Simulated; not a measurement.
**C2H3ClInNO: single points with varied inputs**

How do the results and run time of C2H3ClInNO respond when the settings are drawn wide?

The runs use an electronic-structure code, Gaussian basis; the settings change from run to run.

**1. The relaxed structure**

The geometry comes from an earlier relaxation with PBE0-D4 in a triple-zeta def2 set; it is a stationary point, not always the lowest conformer. In takes a core potential in def2 sets; no spin-orbit term is included.

9 atoms, charge 0, spin multiplicity 1.

Atoms are counted from 1 here; the program's logs count them from 0.

Bond lengths: C1–In2 2.119 Å, C1–H7 1.089 Å, C1–H8 1.089 Å, C1–H9 1.090 Å, In2–Cl3 2.326 Å, In2–N4 2.030 Å, N4–C5 1.204 Å, C5–O6 1.167 Å. Angles: In2–C1–H7 109.2°, In2–C1–H8 109.5°, In2–C1–H9 108.9°, H7–C1–H8 110.3°, H7–C1–H9 109.0°, H8–C1–H9 109.8°, C1–In2–Cl3 125.7°, C1–In2–N4 123.7°, Cl3–In2–N4 110.6°, In2–N4–C5 136.3°, N4–C5–O6 176.3°.

**2. B2PLYP/def2-TZVPD**

Options: a point charge of 2.00 e beside it, high accuracy.

in.yaml

```yaml
crystal:
  periodic: [false, false, false]
  atoms:
    - {symbol: C, position_ang: [-0.417306, -1.581370, 1.183782]}
    - {symbol: In, position_ang: [0.459563, -0.091664, -0.041265]}
    - {symbol: Cl, position_ang: [2.708929, 0.040716, -0.616803]}
    - {symbol: N, position_ang: [-0.583598, 1.436324, -0.875732]}
    - {symbol: C, position_ang: [-0.330423, 2.380846, -1.578903]}
    - {symbol: O, position_ang: [-0.157520, 3.314586, -2.257607]}
    - {symbol: H, position_ang: [-0.069680, -2.561928, 0.861227]}
    - {symbol: H, position_ang: [-1.501727, -1.521300, 1.109312]}
    - {symbol: H, position_ang: [-0.108247, -1.416209, 2.215998]}
basis:
  gaussian: {orbitals: def2-TZVPD, point_charges: [{charge: 2.00, position_ang: [7.314, 0.223, 0.248]}]}
hamiltonian: {xc: {name: B2PLYP}}
accuracy: high
output: {forces: true}
```

On the command line:

```
$ dft run in.yaml --threads 4 --pin off --events-out ev --progress --plain --max-ram 10444MiB
```

Output, cut to the lines that bear on the results:

```text
Functional definition: B2PLYP
  name "B2PLYP"
  cite "Grimme, J. Chem. Phys. 124, 034108 (2006) doi:10.1063/1.2148954"
  cite "Becke, Phys. Rev. A 38, 3098 (1988) doi:10.1103/PhysRevA.38.3098"
  cite "Lee, Yang & Parr, Phys. Rev. B 37, 785 (1988) doi:10.1103/PhysRevB.37.785"
[...]
4597 factors; integrals over basis functions are off by at most 3.7e-8 eV
[...]
mean field -23337.75614225 eV, -857.6467193282 hartree, gradient 1.5e-8 eV, S^2 0.000000; 0 other end points of the search recorded, 0 dependent functions left out
13 core orbitals not correlated: weight in the atoms' cores, before any rotation towards them, 1.000 or more for the frozen orbitals, at most 0.000 for the correlated occupied ones
reference -23337.75617425 eV, -857.6467205042 hartree; 21, 21 occupied and 246, 246 virtual orbitals, 4597 factors
second order -40.15280309 eV of doubles, -0.00000000 eV of singles
[...]
Total energy: -23348.59743108 eV, -858.0451293444 hartree
Atom 0 at    -0.417306    -1.581370     1.183782 Å, force     0.132276    -0.272643     0.188254 eV/Å
Atom 1 at     0.459563    -0.091664    -0.041265 Å, force    -1.548446     0.153784     0.139728 eV/Å
Atom 2 at     2.708929     0.040716    -0.616803 Å, force     1.485236     0.093024    -0.137159 eV/Å
Atom 3 at    -0.583598     1.436324    -0.875732 Å, force     0.137050    -0.891608     0.613195 eV/Å
Atom 4 at    -0.330423     2.380846    -1.578903 Å, force     0.091271     0.473780    -0.369385 eV/Å
Atom 5 at    -0.157520     3.314586    -2.257607 Å, force     0.098091     0.298416    -0.208576 eV/Å
Atom 6 at    -0.069680    -2.561928     0.861227 Å, force    -0.042005     0.042189     0.013639 eV/Å
Atom 7 at    -1.501727    -1.521300     1.109312 Å, force     0.085428     0.091933    -0.077624 eV/Å
Atom 8 at    -0.108247    -1.416209     2.215998 Å, force    -0.029684     0.004399    -0.049685 eV/Å
Dipole moment:    -1.081491    -0.722294     0.568929 e Å
```

Run time: 65 s. Hardware: 4 threads of Intel Xeon Platinum 8488C, shared host; peak memory 2.5 GiB.

Largest force 1.562 eV/Å, dipole 6.82 D.

**3. HF/def2-mTZVPP**

Set apart from the defaults: relativity set to scalar.

in.yaml, as its differences from that of step 2:

```diff
@@ -13,5 +13,3 @@
 basis:
-  gaussian: {orbitals: def2-TZVPD, point_charges: [{charge: 2.00, position_ang: [7.314, 0.223, 0.248]}]}
-hamiltonian: {xc: {name: B2PLYP}}
-accuracy: high
-output: {forces: true}
+  gaussian: {orbitals: def2-mTZVPP}
+hamiltonian: {xc: {name: HF}, pseudopotentials: {relativity: scalar}}
```

Launched as before.

Output:

```text
Functional definition: HF
  name "HF"
  cite "Fock, Z. Phys. 61, 126 (1930) doi:10.1007/BF01340294"
  parent pbe
  exchange = exact_x
  correlation = 0
1885 factors; their error is unknown
mean field evaluation 1: about -23316.7801 eV, gradient 4.3e1 eV
mean field evaluation 2: about -23319.5835 eV, gradient 2.5e1 eV
mean field evaluation 4: about -23320.6459 eV, gradient 1.3e0 eV
mean field evaluation 8: about -23320.6495 eV, gradient 1.3e-1 eV
mean field -23321.14318339 eV, -857.0362043511 hartree, gradient 4.3e-5 eV, S^2 0.000000; 0 other end points of the search recorded, 0 dependent functions left out
reference -23321.14318339 eV, -857.0362043511 hartree; 34, 34 occupied and 130, 130 virtual orbitals, 1885 factors
Total energy: -23321.14318339 eV, -857.0362043511 hartree
Relativity: scalar
```

It took 1.1 s on 4 threads of Intel Xeon Platinum 8488C, shared host.

**4. wB97/def2-SVP**

Set apart from the defaults: charge +1, multiplicity 2.

in.yaml, as its differences from that of step 3:

```diff
@@ -13,3 +13,6 @@
 basis:
-  gaussian: {orbitals: def2-mTZVPP}
-hamiltonian: {xc: {name: HF}, pseudopotentials: {relativity: scalar}}
+  gaussian: {orbitals: def2-SVP}
+total_charge: 1
+magnetization: {spin_polarized: true, initial_magnetization: 1}
+hamiltonian: {xc: {name: wB97}}
+output: {forces: true}
```

Launched as before.

Output, cut to the lines that bear on the results:

```text
Functional definition: wB97
  name "wB97"
  cite "Chai & Head-Gordon, J. Chem. Phys. 128, 084106 (2008) doi:10.1063/1.2834918"
  cite "Becke, J. Chem. Phys. 107, 8554 (1997) doi:10.1063/1.475007"
[...]
  # The coefficients of nought are those of the uniform gas.
[...]
      + integral(e_c_pw_opposite_spin*poly(b97_u_opposite, 1, cos1, cos2, cos3, cos4))
1316 factors; their error is unknown
396 factors; integrals over basis functions are off by at most 1.5e-5 eV
[...]
mean field -23339.51915890 eV, -857.7115089953 hartree, gradient 4.2e-8 eV, S^2 0.779379; 4 other end points of the search recorded, 0 dependent functions left out
[...]
reference -23339.51914757 eV, -857.7115085788 hartree; 34, 33 occupied and 81, 82 virtual orbitals, 1316 factors
Total energy: -23339.51914757 eV, -857.7115085788 hartree
Atom 0 at    -0.417306    -1.581370     1.183782 Å, force    -0.050304     0.452383    -0.287914 eV/Å
Atom 1 at     0.459563    -0.091664    -0.041265 Å, force     1.273535    -2.901578     1.744321 eV/Å
Atom 2 at     2.708929     0.040716    -0.616803 Å, force    -0.529881     0.437579    -0.192686 eV/Å
Atom 3 at    -0.583598     1.436324    -0.875732 Å, force    -0.485661    -0.248026     0.245438 eV/Å
Atom 4 at    -0.330423     2.380846    -1.578903 Å, force    -0.133029     3.200277    -2.154827 eV/Å
Atom 5 at    -0.157520     3.314586    -2.257607 Å, force     0.009431    -0.731318     0.497621 eV/Å
Atom 6 at    -0.069680    -2.561928     0.861227 Å, force     0.165842    -0.297050    -0.202379 eV/Å
Atom 7 at    -1.501727    -1.521300     1.109312 Å, force    -0.386444    -0.036650     0.015010 eV/Å
Atom 8 at    -0.108247    -1.416209     2.215998 Å, force     0.136510     0.124384     0.335415 eV/Å
Dipole moment:    -0.867792     0.399548    -0.082140 e Å
```

Run time: 27 s. Hardware: 4 threads of Intel Xeon Platinum 8488C, shared host; peak memory 0.55 GiB.

Largest force 3.860 eV/Å, ⟨S²⟩ 0.779.

**5. SVWN5/ANO-RCC-VTZP**

Options: high accuracy.

in.yaml, as its differences from that of step 4:

```diff
@@ -13,6 +13,4 @@
 basis:
-  gaussian: {orbitals: def2-SVP}
-total_charge: 1
-magnetization: {spin_polarized: true, initial_magnetization: 1}
-hamiltonian: {xc: {name: wB97}}
-output: {forces: true}
+  gaussian: {orbitals: ANO-RCC-VTZP}
+hamiltonian: {xc: {name: SVWN5}}
+accuracy: high
```

Same command.

Output:

```text
Functional definition: SVWN5
  name "SVWN5"
  cite "Dirac, Proc. Camb. Phil. Soc. 26, 376 (1930) doi:10.1017/S0305004100016108"
  cite "Slater, Phys. Rev. 81, 385 (1951) doi:10.1103/PhysRev.81.385"
  cite "Vosko, Wilk & Nusair, Can. J. Phys. 58, 1200 (1980) doi:10.1139/p80-159"
  exchange = slater_x
  correlation = vwn5_c
4873 factors; integrals over basis functions are off by at most 5.1e-9 eV
mean field evaluation 1: about -177992.7126 eV, gradient 9.8e1 eV
mean field evaluation 2: about -177918.6923 eV, gradient 1.8e2 eV
mean field evaluation 4: about -178010.9763 eV, gradient 2.4e1 eV
mean field evaluation 8: about -178012.1790 eV, gradient 4.2e-1 eV
mean field evaluation 16: about -178012.1754 eV, gradient 1.6e-3 eV
mean field -178012.17541088 eV, -6541.8267853637 hartree, gradient 1.1e-8 eV, S^2 0.000000; 0 other end points of the search recorded, 0 dependent functions left out
reference -178012.17542172 eV, -6541.8267857618 hartree; 48, 48 occupied and 216, 216 virtual orbitals, 4873 factors
Total energy: -178012.17542172 eV, -6541.8267857618 hartree
Relativity: scalar
```

Wall time 91 s (4 threads of Intel Xeon Platinum 8488C, shared host); peak memory 2.3 GiB.

**6. revPBE/def2-mTZVPP**

Options: atoms shaken by 0.08 Å, a point charge of 2.00 e beside it, D3(BJ) dispersion, high accuracy, the search for lower states set to light.

in.yaml

```yaml
crystal:
  periodic: [false, false, false]
  atoms:
    - {symbol: C, position_ang: [-0.471300, -1.475730, 1.213515]}
    - {symbol: In, position_ang: [0.481617, 0.017191, -0.044673]}
    - {symbol: Cl, position_ang: [2.618685, 0.023094, -0.575155]}
    - {symbol: N, position_ang: [-0.595494, 1.533081, -0.908309]}
    - {symbol: C, position_ang: [-0.353082, 2.267899, -1.477764]}
    - {symbol: O, position_ang: [-0.048792, 3.357379, -2.421676]}
    - {symbol: H, position_ang: [-0.121011, -2.643532, 0.846772]}
    - {symbol: H, position_ang: [-1.525698, -1.540539, 1.162846]}
    - {symbol: H, position_ang: [-0.023720, -1.295197, 2.225152]}
basis:
  gaussian: {orbitals: def2-mTZVPP, point_charges: [{charge: 2.00, position_ang: [5.682, -0.464, 0.719]}]}
hamiltonian: {xc: {name: revPBE}, dispersion: d3bj}
accuracy: high
scf: {lower_state_search: light}
output: {forces: true}
```

Launched as before.

Output, cut to the lines that bear on the results:

```text
Functional definition: revPBE
  name "revPBE"
  cite "Zhang & Yang, Phys. Rev. Lett. 80, 890 (1998) doi:10.1103/PhysRevLett.80.890"
  cite "Perdew, Burke & Ernzerhof, Phys. Rev. Lett. 77, 3865 (1996) doi:10.1103/PhysRevLett.77.3865"
[...]
3290 factors; integrals over basis functions are off by at most 4.0e-8 eV
[...]
mean field -23352.09671987 eV, -858.1737258355 hartree, gradient 2.9e-8 eV, S^2 0.000000; 1 other end points of the search recorded, 0 dependent functions left out
[...]
reference -23352.09672741 eV, -858.1737261126 hartree; 34, 34 occupied and 130, 130 virtual orbitals, 3290 factors
Total energy: -23352.55617364 eV, -858.1906104502 hartree
Atom 0 at    -0.471300    -1.475730     1.213515 Å, force     3.119887    -3.261090    -0.450888 eV/Å
Atom 1 at     0.481617     0.017191    -0.044673 Å, force    -4.646122    -1.179929     1.554840 eV/Å
Atom 2 at     2.618685     0.023094    -0.575155 Å, force     4.988944    -0.005980    -0.543477 eV/Å
Atom 3 at    -0.595494     1.533081    -0.908309 Å, force   -11.980139   -38.269664    29.822979 eV/Å
Atom 4 at    -0.353082     2.267899    -1.477764 Å, force    13.774636    45.365223   -36.037217 eV/Å
Atom 5 at    -0.048792     3.357379    -2.421676 Å, force    -1.615466    -6.268365     5.618621 eV/Å
Atom 6 at    -0.121011    -2.643532     0.846772 Å, force    -0.572903     3.118421     0.910558 eV/Å
Atom 7 at    -1.525698    -1.540539     1.162846 Å, force    -1.436989     0.580189     0.068379 eV/Å
Atom 8 at    -0.023720    -1.295197     2.225152 Å, force    -0.672653    -0.281247    -0.450118 eV/Å
Dipole moment:    -1.209830    -0.950546     0.773213 e Å
```

Wall time 7.5 s (4 threads of Intel Xeon Platinum 8488C, shared host); peak memory 0.66 GiB.

Largest force 59.552 eV/Å, dipole 8.27 D.

(Part 1 of 2 ends here.)
